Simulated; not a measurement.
Relaxation of a periodic cell of 17 atoms, LiMg₈O₈ (host MgO, host structure Fm-3m, interstitial Li), cell charge +1, to a largest force component of 0.03 eV/Å in at most 60 steps.

The calculation used DFT PBE, scalar-relativistic, plane waves, PAW. Settings: PAW set soft_1, cutoff 420 eV, k mesh 2x2x2, gaussian smearing 0.05 eV, no spin polarisation.

```xyz
17
Lattice="0.0000 4.2490 4.2490 4.2490 0.0000 4.2490 4.2490 4.2490 0.0000" Properties=species:S:1:pos:R:3
Mg 0.000 0.000 0.000
O 2.124 2.124 2.124
Mg 2.124 2.124 0.000
O 4.249 4.249 2.124
Mg 2.124 0.000 2.124
O 4.249 2.124 4.249
Mg 4.249 2.124 2.124
O 6.373 4.249 4.249
Mg 0.000 2.124 2.124
O 2.124 4.249 4.249
Mg 2.124 4.249 2.124
O 4.249 6.373 4.249
Mg 2.124 2.124 4.249
O 4.249 4.249 6.373
Mg 4.249 4.249 4.249
O 6.373 6.373 6.373
Li 5.288 5.360 3.167
```

Where does it end, and by what steps?

The forces met the threshold. Limits of this set-up: coarse k mesh, charged cell in a uniform background, uncorrected. After 4 steps the energy has fallen by 1.708 eV; Mg9 moved furthest, 0.17 Å.

```json
{"step": "0", "energy less start (eV)": "0.0000", "largest force component (eV/Å)": "3.075", "accepted": "yes"}
{"step": "1", "energy less start (eV)": "-1.1777", "largest force component (eV/Å)": "1.793", "accepted": "yes"}
{"step": "2", "energy less start (eV)": "-1.6751", "largest force component (eV/Å)": "0.308", "accepted": "yes"}
{"step": "3", "energy less start (eV)": "-1.7061", "largest force component (eV/Å)": "0.064", "accepted": "yes"}
{"step": "4", "energy less start (eV)": "-1.7079", "largest force component (eV/Å)": "0.017", "accepted": "yes"}
```

```xyz
17
Lattice="0.0000 4.2490 4.2490 4.2490 0.0000 4.2490 4.2490 4.2490 0.0000" Properties=species:S:1:pos:R:3
Mg -0.002 0.002 0.000
O 2.101 2.106 2.145
Mg 2.124 2.128 0.000
O 4.269 4.274 2.145
Mg 2.220 -0.094 2.026
O 4.249 2.126 4.247
Mg 4.247 2.128 2.122
O 6.350 4.274 4.226
Mg -0.098 2.224 2.026
O 2.122 4.253 4.247
Mg 2.124 4.251 2.122
O 4.269 6.355 4.226
Mg 2.220 2.224 4.345
O 4.249 4.253 6.373
Mg 4.151 4.155 4.345
O 6.371 6.375 6.373
Li 5.310 5.314 3.185
```

Time of the run: 17 s on 1 thread of Arm Neoverse V2, with other jobs on the host, peak memory 0.43 GiB.
